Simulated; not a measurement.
# BaSn: biaxial strain in the a-b plane, part 2 of 2

A series on BaSn: biaxial strain in the a-b plane, -1 to +1 %; the length and tilt of c and the atoms relax. Wanted: energy, stress and any gap along the series.

DFT PBEsol, scalar-relativistic, plane waves, PAW. Earlier steps stand in the parts before.

### 4 Relaxation repeated

input.yaml

```yaml
crystal:
  lattice:
    - [2.6348121836, -6.2458181819, 0.0]
    - [2.6348121836, 6.2458181819, 0.0]
    - [0.0, 0.0, 4.6287984637]
  atoms:
    - { symbol: Ba, position: [0.8643994631, 0.1356005369, 0.75] }
    - { symbol: Ba, position: [0.1356005369, 0.8643994631, 0.25] }
    - { symbol: Sn, position: [0.5732600844, 0.4267399156, 0.75] }
    - { symbol: Sn, position: [0.4267399156, 0.5732600844, 0.25] }
basis:
  ecutwfc: 420
kpoints:
  mp_grid: { grid: [10, 10, 10] }
hamiltonian:
  xc: pbesol
scf:
  occupations: { method: gaussian, width: 0.1 }
output:
  forces: true
  stress: true
  eigenvalues: true
  write_density: true
  write_potential: true
  elf: true
  volumetric_format: npy
relax:
  adjacent_minimum: "off"
  f_tol: 0.005
  max_steps: 80
  cell: { stress_tol: 0.05 }
```

Started as:

```
$ dft run input.yaml --threads 1 --pin off --max-ram 2560MiB --backend cpu --events-out ev --progress --plain --runs-dir out
```

The program printed, shortened:

```text
Warning: RAYON_NUM_THREADS=1 ignored (pool sized by the plan → 1); use --threads N
[...]
Pseudopotentials: kind: paw
Pseudopotential: Ba, paw, valence charge 10, recommended cutoff 420 eV (normal), Ba.paw
Pseudopotential: Sn, paw, valence charge 14, recommended cutoff 420 eV (normal), Sn.paw
Functional definition: PBEsol
[...]
Crystal: 4 atoms, lattice volume = 152.348 Å³
Basis set: ecut = 420 eV, 2987 PW (Γ), exchange–correlation on 96×96×64 points (8 copies of the dense FFT grid, shifted against one another)
Bands: 29, of which v1, the nominal top of the filled ones, is band 24 counted from 1 (23 counted from 0)
Symmetry: 8 space group operations
Space group: Cmcm (ITA 63), of the structure as read, at distance tolerance 5.3e-5 Å
k-points: 186 of 1000
[...]
SCF iter   1: F=—  HF=-23627.773918 eV  |F-HF|=—  |Δ(HF+E_count)|=         —  Δρ=2.23e-3  dr2=1.07e-2  ethr=1.77e-3  ⟨swp⟩=8.8  Hψ=29299  notcnv=0
[...]
--- Stress (GPa, compression-positive) ---
       -0.014267      -0.000000       0.000000
       -0.000000       0.011443       0.000000
        0.000000       0.000000       0.002112
  P = ⅓ Tr σ = -0.0002 GPa (-0.002 kbar)
--- Band table (eV; the first three rows and the last of 186) ---
[...]
--- Relaxed structure (2 steps of the walk, 2 accepted, 1 SCFs on fresh bases) ---
  F+E_penalty+E_count = -23627.76851730 eV   max|allowed force component| = 3.192e-3 eV/Å   (the final SCF, on the basis selected at the relaxed cell)
  cell:  # Å, volume = 152.3839 Å³
    - [2.6335162284104165, -6.246147943451232, -2.5187379243384213e-19]
    - [2.6335162284104165, 6.246147943451232, 2.5187379243384213e-19]
    - [0.0, 1.8666457932488175e-19, 4.631916726340249]
  atoms:
    - { symbol: Ba, position: [0.8643094746848504, 0.13569052531514958, 0.7499999999999999] }
    - { symbol: Ba, position: [0.13569052531514958, 0.8643094746848504, 0.25] }
    - { symbol: Sn, position: [0.5731327603030887, 0.42686723969691137, 0.7499999999999999] }
    - { symbol: Sn, position: [0.42686723969691137, 0.5731327603030887, 0.25] }
```


Step by step:

| step | energy from step 1 (eV/cell) | largest force component (eV/Å) | pressure (GPa) | volume (Å³) |
| --- | --- | --- | --- | --- |
| 1 | 0.0000 | 0.0064 | 0.00 | 152.35 |
| 2 | 0.0000 | 0.0032 | 0.00 | 152.38 |
| 3 | 0.0000 | 0.0032 | 0.00 | 152.38 |

Step 1 is the start. Step 3 repeats the geometry before it on a plane-wave basis chosen anew for that cell, so its energy need not be comparable with the rows above.

Lengths and angles in the start's conventional setting:

|  | before | after | change |
| --- | --- | --- | --- |
| a (Å) | 5.270 | 5.267 | 0.0 % |
| b (Å) | 12.492 | 12.492 | 0.0 % |
| c (Å) | 4.629 | 4.632 | +0.1 % |
| volume (Å³/atom) | 38.09 | 38.10 | 0.0 % |
| shortest distance (Å) | 2.951 | 2.950 | 0.0 % |
| space group (0.01 Å) | Cmcm | Cmcm | same |

Forces and stress were held to the start's 8 operations: a distortion of lower symmetry was not tested.

The maps below are laid out on this run's own conventional cell (a, b, c = 5.267, 12.492, 4.632 Å).

Density in a lattice plane of the grid's cell (edges 12.49 and 4.63 Å, at 0.000 of the third edge), which holds Ba and Sn.

Ten even steps from '0' (0.02 e/Å³) to '9' (14.76 e/Å³):
```
000000000021000000000000
000000000195000000000000
000000000021000000000000
000000000000000000000000
000000000000012000000000
000000000000059100000000
000000000000012000000000
000000000000000000000000
```
Columns run along the first of these edges and rows up along the second, over one cell in 24 and 8 even steps from the bottom left corner. Atoms in the plane (fractional): Ba at (0.14, 0.75), Ba at (0.86, 0.25), Sn at (0.43, 0.75), Sn at (0.57, 0.25).

ELF in the same plane.

Ten even steps from ' ' (0.00) to '@' (0.87):
```
  ++@@%%@@@@..==**--..::--++----::..            
  %%%%  ::@@::==++::    ----::....      ....::..
  ++@@%%@@@@..==**--..::--++----::..            
    ==%%##::  --**++--==**==--++**--  ::##%%==  
              ..::----++--::..--**==..@@@@%%@@++
  ..::....      ....::----    ::++==::@@::  %%%%
              ..::----++--::..--**==..@@@@%%@@++
    ==%%##::  --**++--==**==--++**--  ::##%%==  
```
Columns run along the first of these edges and rows up along the second, over one cell in 24 and 8 even steps from the bottom left corner. Atoms in the plane (fractional): Ba at (0.14, 0.75), Ba at (0.86, 0.25), Sn at (0.43, 0.75), Sn at (0.57, 0.25).

Both are smooth fields of the valence electrons: close to the nuclei they are not physical.

The highest ELF values outside the cores: 0.73 beside Sn, off the lines to its neighbours, 1.6 Å from Sn; 0.53 between the atoms, 1.6 Å from Sn.

### 5 Zero strain

input.yaml

```yaml
crystal:
  lattice:
    - [5.2670324568, 0.0, 0.0]
    - [0.0, 12.4922958869, 0.0]
    - [0.0, 0.0, 4.6319167263]
  atoms:
    - { symbol: Ba, position: [0.0, 0.1356905253, 0.25] }
    - { symbol: Ba, position: [0.5, 0.3643094747, 0.75] }
    - { symbol: Ba, position: [0.5, 0.6356905253, 0.25] }
    - { symbol: Ba, position: [0.0, 0.8643094747, 0.75] }
    - { symbol: Sn, position: [0.0, 0.4268672397, 0.25] }
    - { symbol: Sn, position: [0.5, 0.0731327603, 0.75] }
    - { symbol: Sn, position: [0.5, 0.9268672397, 0.25] }
    - { symbol: Sn, position: [0.0, 0.5731327603, 0.75] }
basis:
  ecutwfc: 420
kpoints:
  mp_grid: { grid: [8, 4, 8] }
hamiltonian:
  xc: pbesol
scf:
  occupations: { method: gaussian, width: 0.1 }
output:
  forces: true
  stress: true
  eigenvalues: true
```

Started as:

```
$ dft run input.yaml --threads 1 --pin off --max-ram 2560MiB --backend cpu --events-out ev --progress --plain --runs-dir out
```

The program printed, shortened:

```text
Warning: RAYON_NUM_THREADS=1 ignored (pool sized by the plan → 1); use --threads N
[...]
Pseudopotentials: kind: paw
Pseudopotential: Ba, paw, valence charge 10, recommended cutoff 420 eV (normal), Ba.paw
Pseudopotential: Sn, paw, valence charge 14, recommended cutoff 420 eV (normal), Sn.paw
Functional definition: PBEsol
[...]
Crystal: 8 atoms, lattice volume = 304.768 Å³
Basis set: ecut = 420 eV, 5967 PW (Γ), exchange–correlation on 72×180×64 points (8 copies of the dense FFT grid, shifted against one another)
Bands: 58, of which v1, the nominal top of the filled ones, is band 48 counted from 1 (47 counted from 0)
Symmetry: 16 space group operations
Space group: Cmcm (ITA 63), of the structure as read, at distance tolerance 6.7e-5 Å
k-points: 75 of 256
[...]
SCF iter   1: F=—  HF=-47255.554721 eV  |F-HF|=—  |Δ(HF+E_count)|=         —  Δρ=2.15e-3  dr2=1.84e-2  ethr=1.77e-3  ⟨swp⟩=11.5  Hψ=22585  notcnv=0
[...]
SCF converged after 8 iterations
Free energy (F): -47255.546005 eV
[...]
E sigma→0 (E₀):  -47255.540658 eV
Entropy (-TS):   -0.010694 eV (-1.337 meV/atom)
Fermi energy:    8.652509 eV
[...]
--- Forces (eV/Å), atoms counted from 1 ---
  atom   1  Ba     0.00000000    -0.01005781     0.00000000
  atom   2  Ba    -0.00000000     0.01005781     0.00000000
  atom   3  Ba     0.00000000    -0.01005781     0.00000000
  atom   4  Ba    -0.00000000     0.01005781     0.00000000
  atom   5  Sn    -0.00000000     0.00241014    -0.00000000
  atom   6  Sn     0.00000000    -0.00241014    -0.00000000
  atom   7  Sn    -0.00000000     0.00241014    -0.00000000
  atom   8  Sn     0.00000000    -0.00241014    -0.00000000
[...]
--- Stress (GPa, compression-positive) ---
        0.002724       0.000000       0.000000
        0.000000      -0.014408       0.000000
        0.000000       0.000000       0.004955
  P = ⅓ Tr σ = -0.0022 GPa (-0.022 kbar)
--- Band table (eV; the first three rows and the last of 75) ---
[...]
```


This 8-atom setting of the relaxed crystal is the reference for all strained cells.

### 6 The cell strained by -1.0 %

Changes to input.yaml since step 5:

```diff
@@ -2,5 +2,5 @@
   lattice:
-    - [5.2670324568, 0.0, 0.0]
-    - [0.0, 12.4922958869, 0.0]
-    - [0.0, 0.0, 4.6319167263]
+    - [5.2143621323, 0.0, 0.0]
+    - [0.0, 12.367372928, 0.0]
+    - [0.0, 0.0, 4.6597082267]
   atoms:
@@ -26 +26,10 @@
   eigenvalues: true
+  write_density: true
+  write_potential: true
+  elf: true
+  volumetric_format: npy
+relax:
+  adjacent_minimum: "off"
+  f_tol: 0.008
+  max_steps: 40
+  cell: { stress_tol: 0.015, fix: [a, b, gamma] }
```

Started as:

```
$ dft run input.yaml --threads 1 --pin off --max-ram 2560MiB --backend cpu --events-out ev --progress --plain --runs-dir out
```

The program printed, shortened:

```text
Warning: RAYON_NUM_THREADS=1 ignored (pool sized by the plan → 1); use --threads N
[...]
Pseudopotentials: kind: paw
Pseudopotential: Ba, paw, valence charge 10, recommended cutoff 420 eV (normal), Ba.paw
Pseudopotential: Sn, paw, valence charge 14, recommended cutoff 420 eV (normal), Sn.paw
Functional definition: PBEsol
[...]
Crystal: 8 atoms, lattice volume = 300.495 Å³
Basis set: ecut = 420 eV, 5879 PW (Γ), exchange–correlation on 72×180×64 points (8 copies of the dense FFT grid, shifted against one another)
Bands: 58, of which v1, the nominal top of the filled ones, is band 48 counted from 1 (47 counted from 0)
Symmetry: 16 space group operations
Space group: Cmcm (ITA 63), of the structure as read, at distance tolerance 6.7e-5 Å
k-points: 75 of 256
[...]
SCF iter   1: F=—  HF=-47255.541883 eV  |F-HF|=—  |Δ(HF+E_count)|=         —  Δρ=2.04e-3  dr2=1.63e-2  ethr=1.77e-3  ⟨swp⟩=11.9  Hψ=22995  notcnv=0
[...]
  F+E_penalty+E_count = -47255.53348009 eV   max|allowed force component| = 4.835e-3 eV/Å   (the final SCF, on the basis selected at the relaxed cell)
  cell:  # Å, volume = 300.6523 Å³
    - [5.2143621323, 6.105068344344021e-130, 2.998650707043521e-34]
    - [1.447994117971361e-129, 12.367372928, 4.445106447571866e-35]
    - [2.679682962956621e-34, 1.674801851847888e-35, 4.662146736640944]
  atoms:
    - { symbol: Ba, position: [-6.131803954372282e-36, 0.13564069735775588, 0.24999999999999997] }
    - { symbol: Ba, position: [0.5, 0.36435930264224414, 0.7499999999999999] }
    - { symbol: Ba, position: [0.5, 0.6356406973577559, 0.24999999999999997] }
    - { symbol: Ba, position: [7.935275705658284e-37, 0.864359302642244, 0.7499999999999999] }
    - { symbol: Sn, position: [1.1181524857972983e-35, 0.4267025917043856, 0.24999999999999997] }
    - { symbol: Sn, position: [0.5, 0.07329740829561436, 0.7499999999999999] }
    - { symbol: Sn, position: [0.5, 0.9267025917043856, 0.24999999999999997] }
    - { symbol: Sn, position: [-4.9775820335492574e-36, 0.5732974082956144, 0.7499999999999999] }
```

Wall time 6 min (1 thread of Arm Neoverse V1, shared host); peak memory 1.1 GiB.

Relaxation path:

```csv
step,energy from step 1 (eV/cell),largest force component (eV/Å),pressure (GPa),volume (Å³)
1,0.0000,0.0135,0.48,300.50
2,0.0000,0.0048,0.45,300.65
3,-0.0001,0.0048,0.45,300.65
```

Step 1 is the start. Step 3 repeats the geometry before it on a plane-wave basis chosen anew for that cell, so its energy need not be comparable with the rows above.

|  | before | after | change |
| --- | --- | --- | --- |
| a (Å) | 5.214 | 5.214 | 0.0 % |
| b (Å) | 12.367 | 12.367 | 0.0 % |
| c (Å) | 4.660 | 4.662 | +0.1 % |
| volume (Å³/atom) | 37.56 | 37.58 | +0.1 % |
| shortest distance (Å) | 2.950 | 2.953 | +0.1 % |
| space group (0.01 Å) | Cmcm | Cmcm | same |

Forces and stress were held to the start's 16 operations: a distortion of lower symmetry was not tested.

Density in a lattice plane of the grid's cell (edges 12.37 and 4.66 Å, at 0.000 of the third edge), which holds Ba and Sn.

Values in e/Å³, 6 rows by 12 columns:
```
0.06 0.05 0.04 0.02 0.03 0.08 0.54 7.43 0.29 0.15 1.27 1.31
0.06 0.05 0.04 0.02 0.03 0.08 0.54 7.43 0.29 0.15 1.27 1.31
0.04 0.21 0.32 0.04 0.10 0.29 0.27 0.29 0.10 0.04 0.32 0.21
0.06 1.31 1.27 0.15 0.29 7.43 0.54 0.08 0.03 0.02 0.04 0.05
0.06 1.31 1.27 0.15 0.29 7.43 0.54 0.08 0.03 0.02 0.04 0.05
0.04 0.21 0.32 0.04 0.10 0.29 0.27 0.29 0.10 0.04 0.32 0.21
```
Columns run along the first of these edges and rows up along the second, over one cell in 12 and 6 even steps from the bottom left corner. Atoms in the plane (fractional): Ba at (0.14, 0.25), Ba at (0.86, 0.75), Sn at (0.43, 0.25), Sn at (0.57, 0.75).

ELF in the same plane.

Ten even steps from ' ' (0.00) to '@' (0.87):
```
              ..::----++--::..--++==..@@@@%%@@++
  ..::....      ....::==--    ::++==--@@::  %%%%
              ..::----++--::..--++==..@@@@%%@@++
    ==%%##::  --**++--==**==--++**--  ::##%%==  
  ++@@%%@@@@..==++--..::--++----::..            
  %%%%  ::@@--==++::    --==::....      ....::..
  ++@@%%@@@@..==++--..::--++----::..            
    ==%%##::  --**++--==**==--++**--  ::##%%==  
```
Columns run along the first of these edges and rows up along the second, over one cell in 24 and 8 even steps from the bottom left corner. Atoms in the plane (fractional): Ba at (0.14, 0.25), Ba at (0.86, 0.75), Sn at (0.43, 0.25), Sn at (0.57, 0.75).

Both are smooth fields of the valence electrons: close to the nuclei they are not physical.


The free axes start from a guess of their response, and the strained ones are held. Atoms start from the nearest strain of the same sign that is done.

### 7 At +1.0 %

Changes to input.yaml since step 6:

```diff
@@ -2,5 +2,5 @@
   lattice:
-    - [5.2143621323, 0.0, 0.0]
-    - [0.0, 12.367372928, 0.0]
-    - [0.0, 0.0, 4.6597082267]
+    - [5.3197027814, 0.0, 0.0]
+    - [0.0, 12.6172188458, 0.0]
+    - [0.0, 0.0, 4.604125226]
   atoms:
@@ -26,6 +26,2 @@
   eigenvalues: true
-  write_density: true
-  write_potential: true
-  elf: true
-  volumetric_format: npy
 relax:
```

Started as:

```
$ dft run input.yaml --threads 1 --pin off --max-ram 2560MiB --backend cpu --events-out ev --progress --plain --runs-dir out
```

The program printed, shortened:

```text
Warning: RAYON_NUM_THREADS=1 ignored (pool sized by the plan → 1); use --threads N
[...]
Pseudopotentials: kind: paw
Pseudopotential: Ba, paw, valence charge 10, recommended cutoff 420 eV (normal), Ba.paw
Pseudopotential: Sn, paw, valence charge 14, recommended cutoff 420 eV (normal), Sn.paw
Functional definition: PBEsol
[...]
Crystal: 8 atoms, lattice volume = 309.028 Å³
Basis set: ecut = 420 eV, 6053 PW (Γ), exchange–correlation on 72×180×64 points (8 copies of the dense FFT grid, shifted against one another)
Bands: 58, of which v1, the nominal top of the filled ones, is band 48 counted from 1 (47 counted from 0)
Symmetry: 16 space group operations
Space group: Cmcm (ITA 63), of the structure as read, at distance tolerance 6.8e-5 Å
k-points: 75 of 256
[...]
SCF iter   1: F=—  HF=-47255.541949 eV  |F-HF|=—  |Δ(HF+E_count)|=         —  Δρ=2.27e-3  dr2=2.06e-2  ethr=1.77e-3  ⟨swp⟩=11.7  Hψ=22678  notcnv=0
[...]
       -0.000000      -0.000000      -0.000266
  P = ⅓ Tr σ = -0.4261 GPa (-4.261 kbar)
--- Band table (eV; the first three rows and the last of 75) ---
[...]
--- Relaxed structure (2 steps of the walk, 2 accepted, 1 SCFs on fresh bases) ---
  F+E_penalty+E_count = -47255.53365143 eV   max|allowed force component| = 4.594e-3 eV/Å   (the final SCF, on the basis selected at the relaxed cell)
  cell:  # Å, volume = 309.1773 Å³
    - [5.3197027814, 5.414151460114858e-131, 0.0]
    - [1.2841231294993337e-130, 12.6172188458, 0.0]
    - [0.0, 0.0, 4.606345707903318]
  atoms:
    - { symbol: Ba, position: [0.0, 0.13532295589196458, 0.25] }
    - { symbol: Ba, position: [0.5, 0.3646770441080356, 0.75] }
    - { symbol: Ba, position: [0.5, 0.6353229558919646, 0.25] }
    - { symbol: Ba, position: [0.0, 0.8646770441080356, 0.75] }
    - { symbol: Sn, position: [1.2513019344894381e-147, 0.42707111366932915, 0.25] }
    - { symbol: Sn, position: [0.5, 0.07292888633067099, 0.75] }
    - { symbol: Sn, position: [0.5, 0.927071113669329, 0.25] }
    - { symbol: Sn, position: [0.0, 0.5729288863306711, 0.75] }
```

It took 5.5 min on 1 thread of Arm Neoverse V1, shared host; peak memory 1.1 GiB.

The steps of the relaxation:

```
step  E - E(step 1) (eV/cell)  largest force component (eV/Å)  pressure (GPa)  volume (Å³)
   1                   0.0000                          0.0209           -0.44       309.03
   2                  -0.0003                          0.0046           -0.43       309.18
   3                  -0.0003                          0.0046           -0.43       309.18
```

Step 1 is the start. Step 3 repeats the geometry before it on a plane-wave basis chosen anew for that cell, so its energy need not be comparable with the rows above.

|  | before | after | change |
| --- | --- | --- | --- |
| a (Å) | 5.320 | 5.320 | 0.0 % |
| b (Å) | 12.617 | 12.617 | 0.0 % |
| c (Å) | 4.604 | 4.606 | 0.0 % |
| volume (Å³/atom) | 38.63 | 38.65 | 0.0 % |
| shortest distance (Å) | 2.950 | 2.948 | -0.1 % |
| space group (0.01 Å) | Cmcm | Cmcm | same |

The run keeps the 16 symmetry operations of the start, so it could not have lowered the symmetry.

### 8 All strains together

Lengths are those of the vectors of the cell that was run; stresses in GPa:

| strain (%) | ΔE (meV/atom) | a (Å) | b (Å) | c (Å) | σxx | σyy | σzz |
| --- | --- | --- | --- | --- | --- | --- | --- |
| -1.0 | 1.6 | 5.214 | 12.367 | 4.662 | 0.68 | 0.67 | 0.00 |
| +0.0 | 0.0 | 5.267 | 12.492 | 4.632 | 0.00 | -0.01 | 0.00 |
| +1.0 | 1.6 | 5.320 | 12.617 | 4.606 | -0.64 | -0.64 | 0.00 |

ΔE is over the unstrained cell. Stress in GPa, positive in compression, on the Cartesian axes of the input. 

### 9 Outcome

This closing draws on all 2 parts. Changes of volume or cell count from the first structure of part 1.

| quantity | value |
| --- | --- |
| relaxed cell (conventional) | a = 5.267 Å, b = 12.492 Å, c = 4.632 Å, α = 90.00°, β = 90.00°, γ = 90.00° |
| space group (0.01 Å) | Cmcm (No. 63) |
| volume | 38.10 Å³/atom |
| formation energy (elements from runs with the same settings, not shown) | -0.75 eV/atom |
| largest energy cost | 1.6 meV/atom at +1.0 % |
| (1/V) d²E/dε², innermost pair | 131 GPa |
| strain of the free axis c per applied strain | -0.60 |

In words: The relaxed volume is 1.1 % smaller than at the start. The start is a reported cell, which holds thermal expansion that this zero-temperature run lacks. The pair at ±1.0 % gives a curvature of 131 GPa, a rough value of twice the biaxial modulus; so few points cannot test it. The free axis c moves against the applied strain (factor -0.60).
